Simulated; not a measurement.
# FHMoO3: one molecule under many settings

Aim: run FHMoO3 under a spread of inputs, and see what each costs and gives.

The runs use an electronic-structure code, Gaussian basis; the settings change from run to run.

**1. The relaxed structure**

The structure was relaxed beforehand with PBE0-D4 in a triple-zeta def2 set. Mo takes a core potential in def2 sets; no spin-orbit term is included.

SMILES `[O]=[Mo](=[O])([OH])[F]`, 6 atoms, charge 0, spin multiplicity 1.

Atoms are counted from 1 here; the program's logs count them from 0.

Bond lengths: O1–Mo2 1.669 Å, Mo2–O3 1.670 Å, Mo2–O4 1.860 Å, Mo2–F5 1.844 Å, O4–H6 0.961 Å. Angles: O1–Mo2–O3 107.9°, O1–Mo2–O4 108.8°, O1–Mo2–F5 110.0°, O3–Mo2–O4 110.0°, O3–Mo2–F5 109.7°, O4–Mo2–F5 110.4°, Mo2–O4–H6 124.6°.

**2. B2PLYP/x2c-TZVPPall**

This run has charge -1, multiplicity 2, a grid of angular degree 23, a point charge of -1.00 e beside it, the search for lower states set to light.

in.yaml

```yaml
crystal:
  periodic: [false, false, false]
  atoms:
    - {symbol: O, position_ang: [0.806817, -1.223136, 1.266281]}
    - {symbol: Mo, position_ang: [0.323081, -0.310876, -0.045245]}
    - {symbol: O, position_ang: [-0.557262, -1.300042, -1.062180]}
    - {symbol: O, position_ang: [-0.742648, 1.088452, 0.559150]}
    - {symbol: F, position_ang: [1.798648, 0.343043, -0.936307]}
    - {symbol: H, position_ang: [-1.586434, 1.338560, 0.172301]}
basis:
  gaussian: {orbitals: x2c-TZVPPall, final_grid: {core_spheres: 8, valence_spheres: 7, degree: 23}, point_charges: [{charge: -1.00, position_ang: [6.309, -0.004, 0.405]}]}
total_charge: -1
magnetization: {spin_polarized: true, initial_magnetization: 1}
hamiltonian: {xc: {name: B2PLYP}}
scf: {lower_state_search: light}
```

Command:

```
dft run in.yaml --threads 4 --pin off --events-out ev --progress --plain --max-ram 10444MiB
```

What it wrote:

```text
Functional definition: B2PLYP
  name "B2PLYP"
  cite "Grimme, J. Chem. Phys. 124, 034108 (2006) doi:10.1063/1.2148954"
  cite "Becke, Phys. Rev. A 38, 3098 (1988) doi:10.1103/PhysRevA.38.3098"
  cite "Lee, Yang & Parr, Phys. Rev. B 37, 785 (1988) doi:10.1103/PhysRevB.37.785"
  parameter a = 0.53
  parameter c = 0.27
  exchange = (1 - a)*b88_x + a*exact_x
  correlation = (1 - c)*lyp_c + c*(mp2_os + mp2_ss)
1479 factors; integrals over basis functions are off by at most 6.6e-4 eV
mean field evaluation 1: about -119006.8600 eV, gradient 6.3e1 eV
mean field evaluation 2: about -119006.9976 eV, gradient 6.3e1 eV
mean field evaluation 4: about -119019.6656 eV, gradient 2.2e1 eV
mean field evaluation 8: about -119021.5341 eV, gradient 3.2e0 eV
mean field evaluation 16: about -119022.1268 eV, gradient 8.6e-1 eV
mean field evaluation 32: about -119022.3822 eV, gradient 2.9e-2 eV
mean field evaluation 64: about -119011.7690 eV, gradient 3.7e1 eV
mean field evaluation 96: about -119020.2494 eV, gradient 5.4e0 eV
mean field -119022.38225739 eV, -4373.9918716907 hartree, gradient 2.1e-6 eV, S^2 0.755293; 6 other end points of the search recorded, 0 dependent functions left out
18 core orbitals not correlated: weight in the atoms' cores, before any rotation towards them, 1.000 or more for the frozen orbitals, at most 0.000 for the correlated occupied ones
reference -119022.38244104 eV, -4373.9918784398 hartree; 21, 20 occupied and 178, 179 virtual orbitals, 1479 factors
second order -51.56411879 eV of doubles, -0.00000000 eV of singles
Total energy: -119036.30475311 eV, -4374.5035139716 hartree
Relativity: scalar
```

It took 35 s on 4 threads of Arm Neoverse V2, shared host; peak memory 1.2 GiB.

⟨S²⟩ 0.755.

**3. r2SCAN50/def2-TZVPD**

Set apart from the defaults: atoms shaken by 0.08 Å.

in.yaml

```yaml
crystal:
  periodic: [false, false, false]
  atoms:
    - {symbol: O, position_ang: [0.937904, -1.363945, 1.242050]}
    - {symbol: Mo, position_ang: [0.266728, -0.233577, -0.034562]}
    - {symbol: O, position_ang: [-0.462109, -1.347167, -1.121334]}
    - {symbol: O, position_ang: [-0.713247, 1.022688, 0.499029]}
    - {symbol: F, position_ang: [1.589625, 0.307866, -1.043311]}
    - {symbol: H, position_ang: [-1.682223, 1.181687, 0.236316]}
basis:
  gaussian: {orbitals: def2-TZVPD}
hamiltonian: {xc: {name: r2SCAN50}}
output: {forces: true}
```

Launched as before.

What it wrote, cut to the lines that bear on the results:

```text
Functional definition: r2SCAN50
  name "r2SCAN50"
  cite "Bursch, Neugebauer, Ehlert & Grimme, J. Chem. Phys. 156, 134105 (2022) doi:10.1063/5.0086040"
  cite "Furness, Kaplan, Ning, Perdew & Sun, J. Phys. Chem. Lett. 11, 8208 (2020) doi:10.1021/acs.jpclett.0c02405"
  cite "Furness, Kaplan, Ning, Perdew & Sun, J. Phys. Chem. Lett. 11, 9248 (2020) doi:10.1021/acs.jpclett.0c03077"
  parent r2scan
[...]
1320 factors; their error is unknown
[...]
mean field -10727.44575684 eV, -394.2263602401 hartree, gradient 1.4e-5 eV, S^2 0.000000; 0 other end points of the search recorded, 0 dependent functions left out
[...]
reference -10727.44577296 eV, -394.2263608322 hartree; 24, 24 occupied and 185, 185 virtual orbitals, 1320 factors
Total energy: -10727.44577296 eV, -394.2263608322 hartree
Atom 0 at     0.937904    -1.363945     1.242050 Å, force    -2.584581     5.085501    -4.137962 eV/Å
Atom 1 at     0.266728    -0.233577    -0.034562 Å, force     4.577205   -15.277261     0.340041 eV/Å
Atom 2 at    -0.462109    -1.347167    -1.121334 Å, force     0.623162     3.204419     2.507005 eV/Å
Atom 3 at    -0.713247     1.022688     0.499029 Å, force    -7.275445     5.617529     1.544349 eV/Å
Atom 4 at     1.589625     0.307866    -1.043311 Å, force     2.096128     1.512194    -1.117082 eV/Å
Atom 5 at    -1.682223     1.181687     0.236316 Å, force     2.563531    -0.142382     0.863649 eV/Å
Dipole moment:    -0.670883     0.956521    -0.067811 e Å
```

It took 5.5 s on 4 threads of Arm Neoverse V2, shared host; peak memory 0.57 GiB.

Largest force 15.952 eV/Å, dipole 5.62 D.

**4. r2SCANh/def2-TZVP**

in.yaml

```yaml
crystal:
  periodic: [false, false, false]
  atoms:
    - {symbol: O, position_ang: [0.806817, -1.223136, 1.266281]}
    - {symbol: Mo, position_ang: [0.323081, -0.310876, -0.045245]}
    - {symbol: O, position_ang: [-0.557262, -1.300042, -1.062180]}
    - {symbol: O, position_ang: [-0.742648, 1.088452, 0.559150]}
    - {symbol: F, position_ang: [1.798648, 0.343043, -0.936307]}
    - {symbol: H, position_ang: [-1.586434, 1.338560, 0.172301]}
basis:
  gaussian: {orbitals: def2-TZVP}
hamiltonian: {xc: {name: r2SCANh}}
```

The command is unchanged.

What it wrote, cut to the lines that bear on the results:

```text
Functional definition: r2SCANh
  name "r2SCANh"
  cite "Bursch, Neugebauer, Ehlert & Grimme, J. Chem. Phys. 156, 134105 (2022) doi:10.1063/5.0086040"
  cite "Furness, Kaplan, Ning, Perdew & Sun, J. Phys. Chem. Lett. 11, 8208 (2020) doi:10.1021/acs.jpclett.0c02405"
  cite "Furness, Kaplan, Ning, Perdew & Sun, J. Phys. Chem. Lett. 11, 9248 (2020) doi:10.1021/acs.jpclett.0c03077"
  parent r2scan
[...]
961 factors; their error is unknown
[...]
mean field -10735.19556972 eV, -394.5111606102 hartree, gradient 7.7e-5 eV, S^2 0.000000; 0 other end points of the search recorded, 0 dependent functions left out
reference -10735.19558499 eV, -394.5111611715 hartree; 24, 24 occupied and 146, 146 virtual orbitals, 961 factors
Total energy: -10735.19558499 eV, -394.5111611715 hartree
```

Wall time 2.6 s (4 threads of Arm Neoverse V2, shared host); peak memory 0.37 GiB.

**5. B97M-V/cc-pVTZ-DK**

Options: charge +1, multiplicity 2, restricted open-shell orbitals, the search for lower states set to full.

in.yaml: that of step 4 with these lines changed.

```diff
@@ -10,3 +10,7 @@
 basis:
-  gaussian: {orbitals: def2-TZVP}
-hamiltonian: {xc: {name: r2SCANh}}
+  gaussian: {orbitals: cc-pVTZ-DK}
+total_charge: 1
+magnetization: {spin_polarized: false, initial_magnetization: 1}
+hamiltonian: {xc: {name: B97M-V}}
+scf: {lower_state_search: full}
+output: {forces: true}
```

Same command.

What it wrote, cut to the lines that bear on the results:

```text
Functional definition: B97M-V
  name "B97M-V"
  cite "Mardirossian & Head-Gordon, J. Chem. Phys. 142, 074111 (2015) doi:10.1063/1.4907719"
  cite "Becke, J. Chem. Phys. 107, 8554 (1997) doi:10.1063/1.475007"
  cite "Vydrov & Van Voorhis, J. Chem. Phys. 133, 244103 (2010) doi:10.1063/1.3521275"
  # Of w^i u^j: cxij and so on, Table III.
[...]
  gx(w, u) = cx00 + cx01*u + cx02*u^2 + (cx10 + cx11*u)*w
  gss(w, u) = css00 + css02*u^2 + css10*w + (css32*w^3 + css42*w^4)*u^2
  gos(w, u) = cos00 + cos01*u + cos03*u^3 + cos10*w + cos32*w^3*u^2
[...]
      + integral(e_c_pw_mod_opposite_spin*gos(b97_w_opposite, b97_u_opposite)) + vv10(b, c)
1307 factors; their error is unknown
[...]
mean field -119015.78705236 eV, -4373.7495023765 hartree, gradient 4.6e-6 eV, S^2 0.750000; 18 other end points of the search recorded, 0 dependent functions left out
[...]
reference -119015.78713181 eV, -4373.7495052960 hartree; 38, 37 occupied and 173, 174 virtual orbitals, 1307 factors
Total energy: -119015.78713181 eV, -4373.7495052960 hartree
Relativity: scalar
Atom 0 at     0.806817    -1.223136     1.266281 Å, force     0.900285    -2.223013     2.867106 eV/Å
Atom 1 at     0.323081    -0.310876    -0.045245 Å, force     0.095469     4.573292    -2.784918 eV/Å
Atom 2 at    -0.557262    -1.300042    -1.062180 Å, force    -0.480618    -0.925098    -0.486286 eV/Å
Atom 3 at    -0.742648     1.088452     0.559150 Å, force     1.037973    -1.107173    -0.276213 eV/Å
Atom 4 at     1.798648     0.343043    -0.936307 Å, force    -1.144717    -0.544101     0.714220 eV/Å
Atom 5 at    -1.586434     1.338560     0.172301 Å, force    -0.408391     0.226092    -0.033910 eV/Å
Dipole moment:    -0.509308     0.145463     0.064288 e Å
```

Wall time 86 s (4 threads of Arm Neoverse V2, shared host); peak memory 0.68 GiB.

Largest force 5.355 eV/Å.

**6. r2SCAN/def2-mTZVPP**

Options: atoms shaken by 0.15 Å, D3(BJ) with three-body dispersion, high accuracy.

in.yaml

```yaml
crystal:
  periodic: [false, false, false]
  atoms:
    - {symbol: O, position_ang: [0.865203, -1.061850, 1.153620]}
    - {symbol: Mo, position_ang: [-0.000417, -0.504447, -0.172070]}
    - {symbol: O, position_ang: [-0.738432, -1.460186, -1.155911]}
    - {symbol: O, position_ang: [-0.784688, 1.295628, 0.424929]}
    - {symbol: F, position_ang: [1.753191, 0.534524, -0.883751]}
    - {symbol: H, position_ang: [-1.685997, 1.400543, 0.248562]}
basis:
  gaussian: {orbitals: def2-mTZVPP}
hamiltonian: {xc: {name: r2SCAN}, dispersion: d3bjatm}
accuracy: high
output: {forces: true}
```

The command is unchanged.

What it wrote, cut to the lines that bear on the results:

```text
Functional definition: r2SCAN
  name "r2SCAN"
  cite "Furness, Kaplan, Ning, Perdew & Sun, J. Phys. Chem. Lett. 11, 8208 (2020) doi:10.1021/acs.jpclett.0c02405"
  cite "Furness, Kaplan, Ning, Perdew & Sun, J. Phys. Chem. Lett. 11, 9248 (2020) doi:10.1021/acs.jpclett.0c03077"
  parent r2scan
[...]
2626 factors; integrals over basis functions are off by at most 6.4e-9 eV
[...]
mean field -10733.18030764 eV, -394.4371010950 hartree, gradient 3.3e-8 eV, S^2 0.000000; 0 other end points of the search recorded, 0 dependent functions left out
[...]
reference -10733.18030986 eV, -394.4371011764 hartree; 24, 24 occupied and 110, 110 virtual orbitals, 2626 factors
Total energy: -10733.21125088 eV, -394.4382382380 hartree
Atom 0 at     0.865203    -1.061850     1.153620 Å, force    -0.214085    -2.490312     1.183884 eV/Å
Atom 1 at    -0.000417    -0.504447    -0.172070 Å, force     8.323468    14.883565     4.953694 eV/Å
Atom 2 at    -0.738432    -1.460186    -1.155911 Å, force    -5.019798    -7.678242    -5.865096 eV/Å
Atom 3 at    -0.784688     1.295628     0.424929 Å, force     2.576637    -3.247288    -0.140805 eV/Å
Atom 4 at     1.753191     0.534524    -0.883751 Å, force    -3.129540    -2.052949     0.484895 eV/Å
Atom 5 at    -1.685997     1.400543     0.248562 Å, force    -2.536682     0.585227    -0.616571 eV/Å
Dipole moment:    -0.862636    -0.178401    -0.077335 e Å
```

Wall time 8 s (4 threads of Arm Neoverse V2, shared host); peak memory 0.53 GiB.

Largest force 17.758 eV/Å, dipole 4.25 D.

**7. SPW92/ANO-RCC-VTZP**

Set apart from the defaults: atoms shaken by 0.15 Å, relativity set to none.

in.yaml

```yaml
crystal:
  periodic: [false, false, false]
  atoms:
    - {symbol: O, position_ang: [0.650631, -1.197257, 1.191187]}
    - {symbol: Mo, position_ang: [0.450901, -0.172000, -0.203383]}
    - {symbol: O, position_ang: [-0.656073, -1.275198, -1.007540]}
    - {symbol: O, position_ang: [-0.765593, 1.231203, 0.672223]}
    - {symbol: F, position_ang: [1.859867, 0.230289, -1.044533]}
    - {symbol: H, position_ang: [-1.662335, 1.309664, 0.106726]}
basis:
  gaussian: {orbitals: ANO-RCC-VTZP}
hamiltonian: {xc: {name: SPW92}, pseudopotentials: {relativity: none}}
output: {forces: true}
```

Launched as before.

What it wrote, cut to the lines that bear on the results:

```text
Functional definition: SPW92
  name "SPW92"
  cite "Dirac, Proc. Camb. Phil. Soc. 26, 376 (1930) doi:10.1017/S0305004100016108"
  cite "Slater, Phys. Rev. 81, 385 (1951) doi:10.1103/PhysRev.81.385"
  cite "Perdew & Wang, Phys. Rev. B 45, 13244 (1992) doi:10.1103/PhysRevB.45.13244"
[...]
1507 factors; their error is unknown
[...]
mean field -115261.33055449 eV, -4235.7757709418 hartree, gradient 4.8e-5 eV, S^2 0.000000; 0 other end points of the search recorded, 0 dependent functions left out
[...]
reference -115261.33063287 eV, -4235.7757738219 hartree; 38, 38 occupied and 164, 164 virtual orbitals, 1507 factors
WARN: the results are in doubt because the basis set is contracted for relativity, which is off
Total energy: -115261.33063287 eV, -4235.7757738219 hartree
Atom 0 at     0.650631    -1.197257     1.191187 Å, force     0.451337     5.028696    -5.858660 eV/Å
Atom 1 at     0.450901    -0.172000    -0.203383 Å, force   -10.526755    -9.403611     7.397321 eV/Å
Atom 2 at    -0.656073    -1.275198    -1.007540 Å, force     4.819470     5.360139     2.145210 eV/Å
Atom 3 at    -0.765593     1.231203     0.672223 Å, force    -0.493280    -1.688148    -3.636544 eV/Å
Atom 4 at     1.859867     0.230289    -1.044533 Å, force     3.063556     0.880397    -1.817378 eV/Å
Atom 5 at    -1.662335     1.309664     0.106726 Å, force     2.685672    -0.177472     1.770051 eV/Å
Dipole moment:     0.072789     0.428740    -0.383909 e Å
In doubt: the basis set is contracted for relativity, which is off
```

Run time: 2.9 s. Hardware: 4 threads of Arm Neoverse V2, shared host; peak memory 0.39 GiB.

Largest force 15.936 eV/Å, dipole 2.79 D. The log holds a warning on this run.

**8. PBE0-DH/def2-TZVPD**

in.yaml

```yaml
crystal:
  periodic: [false, false, false]
  atoms:
    - {symbol: O, position_ang: [0.806817, -1.223136, 1.266281]}
    - {symbol: Mo, position_ang: [0.323081, -0.310876, -0.045245]}
    - {symbol: O, position_ang: [-0.557262, -1.300042, -1.062180]}
    - {symbol: O, position_ang: [-0.742648, 1.088452, 0.559150]}
    - {symbol: F, position_ang: [1.798648, 0.343043, -0.936307]}
    - {symbol: H, position_ang: [-1.586434, 1.338560, 0.172301]}
basis:
  gaussian: {orbitals: def2-TZVPD}
hamiltonian: {xc: {name: PBE0-DH}}
```

Launched as before.

What it wrote, cut to the lines that bear on the results:

```text
Functional definition: PBE0-DH
  name "PBE0-DH"
  cite "Brémond & Adamo, J. Chem. Phys. 135, 024106 (2011) doi:10.1063/1.3604569"
  cite "Perdew, Burke & Ernzerhof, Phys. Rev. Lett. 77, 3865 (1996) doi:10.1103/PhysRevLett.77.3865"
[...]
1443 factors; integrals over basis functions are off by at most 7.9e-4 eV
[...]
mean field -10721.67627089 eV, -394.0143355420 hartree, gradient 2.0e-6 eV, S^2 0.000000; 0 other end points of the search recorded, 0 dependent functions left out
4 core orbitals not correlated: weight in the atoms' cores, before any rotation towards them, 1.000 or more for the frozen orbitals, at most 0.000 for the correlated occupied ones
reference -10721.67630754 eV, -394.0143368890 hartree; 20, 20 occupied and 185, 185 virtual orbitals, 1443 factors
second order -52.44300671 eV of doubles, -0.00000000 eV of singles
Total energy: -10728.23168338 eV, -394.2552425077 hartree
```

It took 4.8 s on 4 threads of Arm Neoverse V2, shared host; peak memory 0.62 GiB.

**9. RPBE/def2-TZVP**

Options: atoms shaken by 0.15 Å, D3(BJ) with three-body dispersion, the search for lower states set to off.

in.yaml

```yaml
crystal:
  periodic: [false, false, false]
  atoms:
    - {symbol: O, position_ang: [0.892040, -1.200772, 1.410698]}
    - {symbol: Mo, position_ang: [0.330979, -0.253036, -0.342451]}
    - {symbol: O, position_ang: [-0.544781, -1.379326, -0.880853]}
    - {symbol: O, position_ang: [-1.025972, 1.310737, 0.652011]}
    - {symbol: F, position_ang: [1.673477, 0.307838, -0.775766]}
    - {symbol: H, position_ang: [-1.570342, 1.405722, 0.109880]}
basis:
  gaussian: {orbitals: def2-TZVP}
hamiltonian: {xc: {name: RPBE}, dispersion: d3bjatm}
scf: {lower_state_search: off}
output: {forces: true}
```

Launched as before.

What it wrote, cut to the lines that bear on the results:

```text
Functional definition: RPBE
  name "RPBE"
  cite "Hammer, Hansen & Nørskov, Phys. Rev. B 59, 7413 (1999) doi:10.1103/PhysRevB.59.7413"
  cite "Perdew, Burke & Ernzerhof, Phys. Rev. Lett. 77, 3865 (1996) doi:10.1103/PhysRevLett.77.3865"
[...]
961 factors; their error is unknown
[...]
mean field -10731.57247192 eV, -394.3780142219 hartree, gradient 1.8e-6 eV, S^2 0.000000; 0 other end points of the search recorded, 0 dependent functions left out
[...]
reference -10731.57254420 eV, -394.3780168783 hartree; 24, 24 occupied and 146, 146 virtual orbitals, 961 factors
Total energy: -10732.47331542 eV, -394.4111196099 hartree
Atom 0 at     0.892040    -1.200772     1.410698 Å, force    -1.450524     3.101653    -5.422508 eV/Å
Atom 1 at     0.330979    -0.253036    -0.342451 Å, force   -15.289256     0.590254    23.523617 eV/Å
Atom 2 at    -0.544781    -1.379326    -0.880853 Å, force    -6.961195    -9.964975    -7.169596 eV/Å
Atom 3 at    -1.025972     1.310737     0.652011 Å, force    16.424409    -4.635433    11.814390 eV/Å
Atom 4 at     1.673477     0.307838    -0.775766 Å, force    21.814132     8.324487    -8.922198 eV/Å
Atom 5 at    -1.570342     1.405722     0.109880 Å, force   -14.537565     2.584015   -13.823705 eV/Å
Dipole moment:     0.116843     0.275131    -1.101610 e Å
Checks for a lower state left out: stability, starts, cluster_reference, orbital_swaps, neighbouring_geometries, increment
```

Wall time 1.2 s (4 threads of Arm Neoverse V2, shared host).

Largest force 28.062 eV/Å, dipole 5.48 D.

**10. The runs in one table**

```tsv
level	charge	multiplicity	geometry	functions	energy (eV)	time
B2PLYP/x2c-TZVPPall	-1	2	relaxed, point charge	217	-119036.305	35 s
r2SCAN50/def2-TZVPD	0	1	shaken	209	-10727.446	5.5 s
r2SCANh/def2-TZVP	0	1	relaxed	170	-10735.196	2.6 s
B97M-V/cc-pVTZ-DK	1	2	relaxed	211	-119015.787	86 s
r2SCAN/def2-mTZVPP	0	1	shaken	134	-10733.211	8 s
SPW92/ANO-RCC-VTZP	0	1	shaken	202	-115261.331	2.9 s
PBE0-DH/def2-TZVPD	0	1	relaxed	209	-10728.232	4.8 s
RPBE/def2-TZVP	0	1	shaken	170	-10732.473	1.2 s
```

**11. Results**

```
                                         quantity                    value
                                             runs                        8
                                         quickest    RPBE/def2-TZVP, 1.2 s
                                          slowest  B97M-V/cc-pVTZ-DK, 86 s
spread of total energies, same state and geometry                   7.0 eV
```

What this shows: B97M-V/cc-pVTZ-DK took 69 times as long as RPBE/def2-TZVP. The jobs differ in tasks and options as well as level. 
